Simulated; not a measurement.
# CH5BSSi: single points with varied inputs

How do the results and run time of CH5BSSi respond when the settings are drawn wide?

The runs use an electronic-structure code, Gaussian basis; the settings change from run to run.

## Step 1: The relaxed structure

The structure was relaxed beforehand with PBE0-D4 in a triple-zeta def2 set.

SMILES `CB1[SiH2]S1`, 9 atoms, charge 0, spin multiplicity 1.

Atoms are counted from 1 here; the program's logs count them from 0.

Bond lengths: C1–B2 1.546 Å, C1–H5 1.096 Å, C1–H6 1.095 Å, C1–H7 1.092 Å, B2–Si3 1.942 Å, B2–S4 1.777 Å, Si3–S4 2.168 Å, Si3–H8 1.483 Å, Si3–H9 1.483 Å. Angles: B2–C1–H5 109.6°, B2–C1–H6 110.1°, B2–C1–H7 113.9°, H5–C1–H6 105.6°, H5–C1–H7 108.6°, H6–C1–H7 108.8°, C1–B2–Si3 153.1°, C1–B2–S4 135.8°, Si3–B2–S4 71.1°, B2–Si3–S4 50.9°, B2–Si3–H8 124.3°, B2–Si3–H9 124.3°, S4–Si3–H8 113.8°, S4–Si3–H9 113.9°, H8–Si3–H9 110.9°, B2–S4–Si3 58.0°.

## Step 2: PBEsol/aug-cc-pVTZ

Options: a point charge of -1.00 e beside it, D3(BJ) dispersion.

Contents of in.yaml:

```yaml
crystal:
  periodic: [false, false, false]
  atoms:
    - {symbol: C, position_ang: [-0.054896, 1.360487, -0.880113]}
    - {symbol: B, position_ang: [-0.015863, -0.059815, -0.269974]}
    - {symbol: Si, position_ang: [0.099618, -1.302830, 1.218153]}
    - {symbol: S, position_ang: [-0.074232, -1.719822, -0.902453]}
    - {symbol: H, position_ang: [0.866045, 1.895548, -0.623375]}
    - {symbol: H, position_ang: [-0.867111, 1.940603, -0.429788]}
    - {symbol: H, position_ang: [-0.173408, 1.371787, -1.965245]}
    - {symbol: H, position_ang: [-1.063601, -1.760956, 2.016206]}
    - {symbol: H, position_ang: [1.371948, -1.771402, 1.819388]}
basis:
  gaussian: {orbitals: aug-cc-pVTZ, point_charges: [{charge: -1.00, position_ang: [6.328, -0.859, 0.320]}]}
hamiltonian: {xc: {name: PBEsol}, dispersion: d3bj}
output: {forces: true}
```

Launch:

```sh
$ dft run in.yaml --threads 2 --pin off --events-out ev --progress --plain --max-ram 4352MiB
```

What it wrote:

```text
Functional definition: PBEsol
  name "PBEsol"
  cite "Perdew et al., Phys. Rev. Lett. 100, 136406 (2008) doi:10.1103/PhysRevLett.100.136406"
  cite "Perdew, Burke & Ernzerhof, Phys. Rev. Lett. 77, 3865 (1996) doi:10.1103/PhysRevLett.77.3865"
  parent pbesol
  exchange = pbesol_x
  correlation = pbesol_c
1423 factors; their error is unknown
mean field evaluation 1: about -20443.4312 eV, gradient 7.5e1 eV
mean field evaluation 2: about -20359.1245 eV, gradient 1.5e2 eV
mean field evaluation 4: about -20456.8997 eV, gradient 2.1e1 eV
mean field evaluation 8: about -20458.1227 eV, gradient 2.3e-1 eV
mean field evaluation 16: about -20458.0895 eV, gradient 5.2e-3 eV
mean field -20458.08947103 eV, -751.8209210692 hartree, gradient 2.6e-5 eV, S^2 0.000000; 0 other end points of the search recorded, 0 dependent functions left out
the calculation of the forces begins
reference -20458.08954938 eV, -751.8209239485 hartree; 23, 23 occupied and 284, 284 virtual orbitals, 1423 factors
Total energy: -20458.17580962 eV, -751.8240939539 hartree
Atom 0 at    -0.054896     1.360487    -0.880113 Å, force    -0.021963    -0.288595     0.099605 eV/Å
Atom 1 at    -0.015863    -0.059815    -0.269974 Å, force    -0.013810     0.169099    -0.024028 eV/Å
Atom 2 at     0.099618    -1.302830     1.218153 Å, force     0.217341     0.216828     0.188287 eV/Å
Atom 3 at    -0.074232    -1.719822    -0.902453 Å, force    -0.071937    -0.206990    -0.374872 eV/Å
Atom 4 at     0.866045     1.895548    -0.623375 Å, force     0.264464     0.119944     0.076536 eV/Å
Atom 5 at    -0.867111     1.940603    -0.429788 Å, force    -0.222297     0.172006     0.136872 eV/Å
Atom 6 at    -0.173408     1.371787    -1.965245 Å, force    -0.019312     0.000615    -0.317226 eV/Å
Atom 7 at    -1.063601    -1.760956     2.016206 Å, force    -0.292453    -0.105980     0.130780 eV/Å
Atom 8 at     1.371948    -1.771402     1.819388 Å, force     0.181729    -0.087979     0.076968 eV/Å
Dipole moment:     0.215967     0.210361     0.115576 e Å
```

Wall time 21 s (2 threads of AMD EPYC, shared host); peak memory 0.47 GiB.

Largest force 0.434 eV/Å, dipole 1.55 D.

## Step 3: B97M-V/cc-pVTZ-DK

Set apart from the defaults: relativity set to none.

Changes to in.yaml since step 2:

```diff
@@ -13,4 +13,4 @@
 basis:
-  gaussian: {orbitals: aug-cc-pVTZ, point_charges: [{charge: -1.00, position_ang: [6.328, -0.859, 0.320]}]}
-hamiltonian: {xc: {name: PBEsol}, dispersion: d3bj}
+  gaussian: {orbitals: cc-pVTZ-DK}
+hamiltonian: {xc: {name: B97M-V}, pseudopotentials: {relativity: none}}
 output: {forces: true}
```

Same command.

What it wrote:

```text
Functional definition: B97M-V
  name "B97M-V"
  cite "Mardirossian & Head-Gordon, J. Chem. Phys. 142, 074111 (2015) doi:10.1063/1.4907719"
  cite "Becke, J. Chem. Phys. 107, 8554 (1997) doi:10.1063/1.475007"
  cite "Vydrov & Van Voorhis, J. Chem. Phys. 133, 244103 (2010) doi:10.1063/1.3521275"
  # Of w^i u^j: cxij and so on, Table III.
  parameter cx00 = 1.000
  parameter cx01 = 1.308
  parameter cx02 = 1.901
  parameter cx10 = 0.416
  parameter cx11 = 3.070
  parameter css00 = 1.000
  parameter css02 = -1.855
  parameter css10 = -5.668
  parameter css32 = -20.497
  parameter css42 = -20.364
  parameter cos00 = 1.000
  parameter cos01 = 1.573
  parameter cos03 = -6.298
  parameter cos10 = 2.535
  parameter cos32 = -6.427
  parameter b = 6.0
  parameter c = 0.01
  gx(w, u) = cx00 + cx01*u + cx02*u^2 + (cx10 + cx11*u)*w
  gss(w, u) = css00 + css02*u^2 + css10*w + (css32*w^3 + css42*w^4)*u^2
  gos(w, u) = cos00 + cos01*u + cos03*u^3 + cos10*w + cos32*w^3*u^2
  exchange = spin_sum(e_x_unif_s*gx(b97_w, b97_u_x))
  correlation = spin_sum(e_c_pw_mod_same_spin*gss(b97_w, b97_u_same))
      + integral(e_c_pw_mod_opposite_spin*gos(b97_w_opposite, b97_u_opposite)) + vv10(b, c)
1217 factors; their error is unknown
mean field evaluation 1: about -20486.1235 eV, gradient 5.5e1 eV
mean field evaluation 2: about -20473.8646 eV, gradient 8.0e1 eV
mean field evaluation 4: about -20493.9403 eV, gradient 7.6e0 eV
mean field evaluation 8: about -20494.1118 eV, gradient 1.9e-1 eV
mean field evaluation 16: about -20494.0598 eV, gradient 6.3e-4 eV
mean field -20494.05977435 eV, -753.1428053348 hartree, gradient 4.4e-5 eV, S^2 0.000000; 0 other end points of the search recorded, 0 dependent functions left out
the calculation of the forces begins
reference -20494.05983411 eV, -753.1428075307 hartree; 23, 23 occupied and 175, 175 virtual orbitals, 1217 factors
WARN: the results are in doubt because the basis set is contracted for relativity, which is off
Total energy: -20494.05983411 eV, -753.1428075307 hartree
Atom 0 at    -0.054896     1.360487    -0.880113 Å, force     0.004449     0.037936     0.025147 eV/Å
Atom 1 at    -0.015863    -0.059815    -0.269974 Å, force    -0.001911     0.161009    -0.027903 eV/Å
Atom 2 at     0.099618    -1.302830     1.218153 Å, force     0.003649     0.100117     0.034748 eV/Å
Atom 3 at    -0.074232    -1.719822    -0.902453 Å, force    -0.007747    -0.098950    -0.085643 eV/Å
Atom 4 at     0.866045     1.895548    -0.623375 Å, force    -0.192292    -0.078407    -0.061216 eV/Å
Atom 5 at    -0.867111     1.940603    -0.429788 Å, force     0.169279    -0.088553    -0.103520 eV/Å
Atom 6 at    -0.173408     1.371787    -1.965245 Å, force     0.023657     0.017881     0.208142 eV/Å
Atom 7 at    -1.063601    -1.760956     2.016206 Å, force     0.015761    -0.025163     0.004172 eV/Å
Atom 8 at     1.371948    -1.771402     1.819388 Å, force    -0.014844    -0.025871     0.006074 eV/Å
Dipole moment:     0.009212     0.247997     0.077003 e Å
In doubt: the basis set is contracted for relativity, which is off
```

Wall time 33 s (2 threads of AMD EPYC, shared host); peak memory 0.3 GiB.

Largest force 0.217 eV/Å, dipole 1.25 D. The log holds a warning on this run.

## Step 4: SPW92/6-31G*

This run has unrestricted orbitals, atoms shaken by 0.03 Å, density fitting with cc-pVTZ-jkfit.

Contents of in.yaml:

```yaml
crystal:
  periodic: [false, false, false]
  atoms:
    - {symbol: C, position_ang: [0.002421, 1.360770, -0.931521]}
    - {symbol: B, position_ang: [-0.038993, -0.093195, -0.277717]}
    - {symbol: Si, position_ang: [0.090835, -1.291563, 1.200008]}
    - {symbol: S, position_ang: [-0.061125, -1.696572, -0.933262]}
    - {symbol: H, position_ang: [0.863253, 1.855306, -0.649034]}
    - {symbol: H, position_ang: [-0.845619, 1.924233, -0.446078]}
    - {symbol: H, position_ang: [-0.168730, 1.373322, -1.951907]}
    - {symbol: H, position_ang: [-1.095258, -1.752416, 2.017923]}
    - {symbol: H, position_ang: [1.389832, -1.792313, 1.820231]}
basis:
  gaussian: {orbitals: "6-31G*", fitting: {mean_field: cc-pVTZ-jkfit}}
magnetization: {spin_polarized: true, initial_magnetization: 0}
hamiltonian: {xc: {name: SPW92}}
output: {forces: true}
```

Same command.

What it wrote:

```text
Functional definition: SPW92
  name "SPW92"
  cite "Dirac, Proc. Camb. Phil. Soc. 26, 376 (1930) doi:10.1017/S0305004100016108"
  cite "Slater, Phys. Rev. 81, 385 (1951) doi:10.1103/PhysRev.81.385"
  cite "Perdew & Wang, Phys. Rev. B 45, 13244 (1992) doi:10.1103/PhysRevB.45.13244"
  exchange = slater_x
  correlation = pw_c
550 factors; integrals over basis functions are off by at most 2.0e-1 eV
mean field evaluation 1: about -20412.2164 eV, gradient 3.8e1 eV
mean field evaluation 2: about -20399.2264 eV, gradient 5.8e1 eV
mean field evaluation 4: about -20419.5886 eV, gradient 5.6e0 eV
mean field evaluation 8: about -20419.7806 eV, gradient 1.4e-1 eV
mean field -20419.78074961 eV, -750.4131015238 hartree, gradient 4.4e-5 eV, S^2 0.000000; 0 other end points of the search recorded, 0 dependent functions left out
the calculation of the forces begins
reference -20419.78078106 eV, -750.4131026794 hartree; 23, 23 occupied and 55, 55 virtual orbitals, 550 factors
Total energy: -20419.78078106 eV, -750.4131026794 hartree
Atom 0 at     0.002421     1.360770    -0.931521 Å, force    -2.909270    -2.141414     2.886229 eV/Å
Atom 1 at    -0.038993    -0.093195    -0.277717 Å, force     0.383120     2.329074    -0.776536 eV/Å
Atom 2 at     0.090835    -1.291563     1.200008 Å, force     0.163922    -0.437600     0.960167 eV/Å
Atom 3 at    -0.061125    -1.696572    -0.933262 Å, force    -0.144907    -1.121463    -0.462361 eV/Å
Atom 4 at     0.863253     1.855306    -0.649034 Å, force     2.423525     1.393440     0.639144 eV/Å
Atom 5 at    -0.845619     1.924233    -0.446078 Å, force     0.442616    -0.135707    -0.226600 eV/Å
Atom 6 at    -0.168730     1.373322    -1.951907 Å, force    -0.189649    -0.006889    -2.667170 eV/Å
Atom 7 at    -1.095258    -1.752416     2.017923 Å, force     0.161371    -0.007250    -0.162291 eV/Å
Atom 8 at     1.389832    -1.792313     1.820231 Å, force    -0.330728     0.127810    -0.190581 eV/Å
Dipole moment:     0.001912     0.208177     0.113607 e Å
```

Run time: 2.5 s. Hardware: 2 threads of AMD EPYC, shared host.

Largest force 4.624 eV/Å, dipole 1.14 D, ⟨S²⟩ 0.000.

## Step 5: PBE-QIDH/pcseg-2

Contents of in.yaml:

```yaml
crystal:
  periodic: [false, false, false]
  atoms:
    - {symbol: C, position_ang: [-0.054896, 1.360487, -0.880113]}
    - {symbol: B, position_ang: [-0.015863, -0.059815, -0.269974]}
    - {symbol: Si, position_ang: [0.099618, -1.302830, 1.218153]}
    - {symbol: S, position_ang: [-0.074232, -1.719822, -0.902453]}
    - {symbol: H, position_ang: [0.866045, 1.895548, -0.623375]}
    - {symbol: H, position_ang: [-0.867111, 1.940603, -0.429788]}
    - {symbol: H, position_ang: [-0.173408, 1.371787, -1.965245]}
    - {symbol: H, position_ang: [-1.063601, -1.760956, 2.016206]}
    - {symbol: H, position_ang: [1.371948, -1.771402, 1.819388]}
basis:
  gaussian: {orbitals: pcseg-2}
hamiltonian: {xc: {name: PBE-QIDH}}
```

The command is unchanged.

What it wrote:

```text
Functional definition: PBE-QIDH
  name "PBE-QIDH"
  cite "Brémond, Sancho-García, Pérez-Jiménez & Adamo, J. Chem. Phys. 141, 031101 (2014) doi:10.1063/1.4890314"
  cite "Perdew, Burke & Ernzerhof, Phys. Rev. Lett. 77, 3865 (1996) doi:10.1103/PhysRevLett.77.3865"
  parameter a = 3^(-1/3)
  parameter c = 1/3
  exchange = (1 - a)*pbe_x + a*exact_x
  correlation = (1 - c)*pbe_c + c*(mp2_os + mp2_ss)
1190 factors; integrals over basis functions are off by at most 1.1e-3 eV
mean field evaluation 1: about -20486.1961 eV, gradient 3.4e1 eV
mean field evaluation 2: about -20486.4331 eV, gradient 3.4e1 eV
mean field evaluation 4: about -20489.3774 eV, gradient 3.1e0 eV
mean field evaluation 8: about -20489.4108 eV, gradient 1.8e-1 eV
mean field evaluation 16: about -20489.4109 eV, gradient 1.2e-4 eV
mean field -20489.41088990 eV, -752.9719619821 hartree, gradient 8.1e-6 eV, S^2 0.000000; 0 other end points of the search recorded, 0 dependent functions left out
12 core orbitals not correlated: weight in the atoms' cores, before any rotation towards them, 1.000 or more for the frozen orbitals, at most 0.000 for the correlated occupied ones
reference -20489.41090645 eV, -752.9719625904 hartree; 11, 11 occupied and 175, 175 virtual orbitals, 1190 factors
second order -17.10768822 eV of doubles, -0.00000000 eV of singles
Total energy: -20495.11346919 eV, -753.1815279058 hartree
```

Wall time 20 s (2 threads of AMD EPYC, shared host); peak memory 0.41 GiB.

## Step 6: SVWN5/ANO-RCC-VTZP

Options: a point charge of 2.00 e beside it.

Changes to in.yaml since step 5:

```diff
@@ -13,3 +13,3 @@
 basis:
-  gaussian: {orbitals: pcseg-2}
-hamiltonian: {xc: {name: PBE-QIDH}}
+  gaussian: {orbitals: ANO-RCC-VTZP, point_charges: [{charge: 2.00, position_ang: [5.873, 0.994, 0.100]}]}
+hamiltonian: {xc: {name: SVWN5}}
```

The command is unchanged.

What it wrote:

```text
Functional definition: SVWN5
  name "SVWN5"
  cite "Dirac, Proc. Camb. Phil. Soc. 26, 376 (1930) doi:10.1017/S0305004100016108"
  cite "Slater, Phys. Rev. 81, 385 (1951) doi:10.1103/PhysRev.81.385"
  cite "Vosko, Wilk & Nusair, Can. J. Phys. 58, 1200 (1980) doi:10.1139/p80-159"
  exchange = slater_x
  correlation = vwn5_c
1447 factors; their error is unknown
mean field evaluation 1: about -20456.3126 eV, gradient 7.2e1 eV
mean field evaluation 2: about -20386.1337 eV, gradient 1.4e2 eV
mean field evaluation 4: about -20468.3445 eV, gradient 2.0e1 eV
mean field evaluation 8: about -20469.4732 eV, gradient 2.1e-1 eV
mean field evaluation 16: about -20469.4220 eV, gradient 1.4e-4 eV
mean field -20469.42204059 eV, -752.2373853190 hartree, gradient 6.1e-5 eV, S^2 0.000000; 0 other end points of the search recorded, 0 dependent functions left out
reference -20469.42210536 eV, -752.2373876994 hartree; 23, 23 occupied and 175, 175 virtual orbitals, 1447 factors
Total energy: -20469.42210536 eV, -752.2373876994 hartree
Relativity: scalar
```

It took 12 s on 2 threads of AMD EPYC, shared host; peak memory 0.32 GiB.

## Step 7: RPA/def2-mTZVP

Changes to in.yaml since step 6:

```diff
@@ -13,3 +13,4 @@
 basis:
-  gaussian: {orbitals: ANO-RCC-VTZP, point_charges: [{charge: 2.00, position_ang: [5.873, 0.994, 0.100]}]}
-hamiltonian: {xc: {name: SVWN5}}
+  gaussian: {orbitals: def2-mTZVP}
+hamiltonian: {xc: {name: PBE}}
+correlation: {method: rpa}
```

Same command.

What it wrote:

```text
Functional definition: PBE
  name "PBE"
  cite "Perdew, Burke & Ernzerhof, Phys. Rev. Lett. 77, 3865 (1996) doi:10.1103/PhysRevLett.77.3865"
  parent pbe
  parameter kappa = 0.804
  parameter beta = 0.06672455060314922
  exchange = pbe_x(kappa = kappa, mu = beta*pi^2/3)
  correlation = pbe_c(beta = beta)
907 factors; integrals over basis functions are off by at most 1.1e-3 eV
mean field evaluation 1: about -20485.9505 eV, gradient 6.8e1 eV
mean field evaluation 2: about -20485.9422 eV, gradient 6.8e1 eV
mean field evaluation 4: about -20496.4442 eV, gradient 1.9e1 eV
mean field evaluation 8: about -20497.5577 eV, gradient 2.9e-1 eV
mean field evaluation 16: about -20497.5574 eV, gradient 7.6e-5 eV
mean field -20497.55744555 eV, -753.2713423806 hartree, gradient 3.5e-6 eV, S^2 0.000000; 0 other end points of the search recorded, 0 dependent functions left out
12 core orbitals not correlated: weight in the atoms' cores, before any rotation towards them, 1.000 or more for the frozen orbitals, at most 0.000 for the correlated occupied ones
reference -20460.81430122 eV, -751.9210567319 hartree; 11, 11 occupied and 74, 74 virtual orbitals, 907 factors
Total energy: -20481.05471190 eV, -752.6648781047 hartree
```

Run time: 7 s. Hardware: 2 threads of AMD EPYC, shared host.

## Step 8: CAM-B3LYP/pcseg-2

Options: unrestricted orbitals, D3(BJ) dispersion.

Changes to in.yaml since step 7:

```diff
@@ -13,4 +13,4 @@
 basis:
-  gaussian: {orbitals: def2-mTZVP}
-hamiltonian: {xc: {name: PBE}}
-correlation: {method: rpa}
+  gaussian: {orbitals: pcseg-2}
+magnetization: {spin_polarized: true, initial_magnetization: 0}
+hamiltonian: {xc: {name: CAM-B3LYP}, dispersion: d3bj}
```

Launched as before.

What it wrote:

```text
Functional definition: CAM-B3LYP
  name "CAM-B3LYP"
  cite "Yanai, Tew & Handy, Chem. Phys. Lett. 393, 51 (2004) doi:10.1016/j.cplett.2004.06.011"
  cite "Iikura, Tsuneda, Yanai & Hirao, J. Chem. Phys. 115, 3540 (2001) doi:10.1063/1.1383587"
  cite "Becke, Phys. Rev. A 38, 3098 (1988) doi:10.1103/PhysRevA.38.3098"
  cite "Lee, Yang & Parr, Phys. Rev. B 37, 785 (1988) doi:10.1103/PhysRevB.37.785"
  cite "Vosko, Wilk & Nusair, Can. J. Phys. 58, 1200 (1980) doi:10.1139/p80-159"
  parameter alpha = 0.19
  parameter beta = 0.46
  parameter omega = 0.33/bohr
  parameter ac = 0.81
  # Exact exchange under (alpha + beta erf(omega r))/r, Becke's under what is left of 1/r.
  exchange = (1 - alpha - beta)*b88_x + beta*b88_x_sr(omega) + alpha*exact_x + beta*exact_x_lr(omega)
  correlation = (1 - ac)*vwn5_c + ac*lyp_c
1136 factors; their error is unknown
283 factors; integrals over basis functions are off by at most 2.6e-5 eV
mean field evaluation 1: about -20504.3223 eV, gradient 3.2e1 eV
mean field evaluation 2: about -20504.7523 eV, gradient 2.9e1 eV
mean field evaluation 4: about -20509.1678 eV, gradient 1.6e0 eV
mean field evaluation 8: about -20509.1836 eV, gradient 8.6e-2 eV
mean field evaluation 16: about -20509.2277 eV, gradient 5.3e-5 eV
mean field -20509.22774645 eV, -753.7002180281 hartree, gradient 9.0e-6 eV, S^2 0.000000; 0 other end points of the search recorded, 0 dependent functions left out
reference -20509.22789595 eV, -753.7002235222 hartree; 23, 23 occupied and 175, 175 virtual orbitals, 1136 factors
Total energy: -20509.40359696 eV, -753.7066804152 hartree
```

Wall time 20 s (2 threads of AMD EPYC, shared host); peak memory 0.63 GiB.

⟨S²⟩ 0.000.

## Step 9: wPBEh/pcseg-2

Options: a grid of angular degree 47, high accuracy, the search for lower states set to light.

Changes to in.yaml since step 8:

```diff
@@ -13,4 +13,5 @@
 basis:
-  gaussian: {orbitals: pcseg-2}
-magnetization: {spin_polarized: true, initial_magnetization: 0}
-hamiltonian: {xc: {name: CAM-B3LYP}, dispersion: d3bj}
+  gaussian: {orbitals: pcseg-2, final_grid: {core_spheres: 20, valence_spheres: 16, degree: 47}}
+hamiltonian: {xc: {name: wPBEh}}
+accuracy: high
+scf: {lower_state_search: light}
```

Launched as before.

What it wrote:

```text
Functional definition: wPBEh
  name "wPBEh"
  cite "Heyd, Scuseria & Ernzerhof, J. Chem. Phys. 118, 8207 (2003) doi:10.1063/1.1564060"
  cite "Krukau, Vydrov, Izmaylov & Scuseria, J. Chem. Phys. 125, 224106 (2006) doi:10.1063/1.2404663"
  cite "Heyd & Scuseria, J. Chem. Phys. 120, 7274 (2004) doi:10.1063/1.1668634"
  cite "Ernzerhof & Perdew, J. Chem. Phys. 109, 3313 (1998) doi:10.1063/1.476928"
  cite "Perdew, Burke & Ernzerhof, Phys. Rev. Lett. 77, 3865 (1996) doi:10.1103/PhysRevLett.77.3865"
  parent pbe
  parameter a = 0.25
  parameter omega = 0.11/bohr
  exchange = wpbe_x - a*pbe_x_sr(omega) + a*exact_x_sr(omega)
  correlation = pbe_c
3578 factors; integrals over basis functions are off by at most 1.1e-8 eV
111 factors; integrals over basis functions are off by at most 1.6e-9 eV
mean field evaluation 1: about -20492.9649 eV, gradient 5.8e1 eV
mean field evaluation 2: about -20483.0519 eV, gradient 7.9e1 eV
mean field evaluation 4: about -20501.3447 eV, gradient 6.8e0 eV
mean field evaluation 8: about -20501.6376 eV, gradient 6.9e-1 eV
mean field evaluation 16: about -20501.6390 eV, gradient 4.8e-5 eV
mean field -20501.63899805 eV, -753.4213366685 hartree, gradient 5.7e-8 eV, S^2 0.000000; 0 other end points of the search recorded, 0 dependent functions left out
reference -20501.63900256 eV, -753.4213368339 hartree; 23, 23 occupied and 175, 175 virtual orbitals, 3578 factors
Total energy: -20501.63900256 eV, -753.4213368339 hartree
```

Run time: 39 s. Hardware: 2 threads of AMD EPYC, shared host; peak memory 1.1 GiB.

## Step 10: All runs side by side

```
             level  charge  multiplicity               geometry  functions  energy (eV)   time
PBEsol/aug-cc-pVTZ       0             1  relaxed, point charge        307   -20458.176   21 s
 B97M-V/cc-pVTZ-DK       0             1                relaxed        198   -20494.060   33 s
      SPW92/6-31G*       0             1                 shaken         78   -20419.781  2.5 s
  PBE-QIDH/pcseg-2       0             1                relaxed        198   -20495.113   20 s
SVWN5/ANO-RCC-VTZP       0             1  relaxed, point charge        198   -20469.422   12 s
    RPA/def2-mTZVP       0             1                relaxed         97   -20481.055    7 s
 CAM-B3LYP/pcseg-2       0             1                relaxed        198   -20509.404   20 s
     wPBEh/pcseg-2       0             1                relaxed        198   -20501.639   39 s
```

## Step 11: Outcome

```
                                         quantity                value
                                             runs                    8
                                         quickest  SPW92/6-31G*, 2.5 s
                                          slowest  wPBEh/pcseg-2, 39 s
spread of total energies, same state and geometry              28.3 eV
```

What this shows: wPBEh/pcseg-2 took 16 times as long as SPW92/6-31G*. The jobs differ in tasks and options as well as level. Total energies at one charge and spin differ by 28 eV between levels, so only differences within one level mean anything.
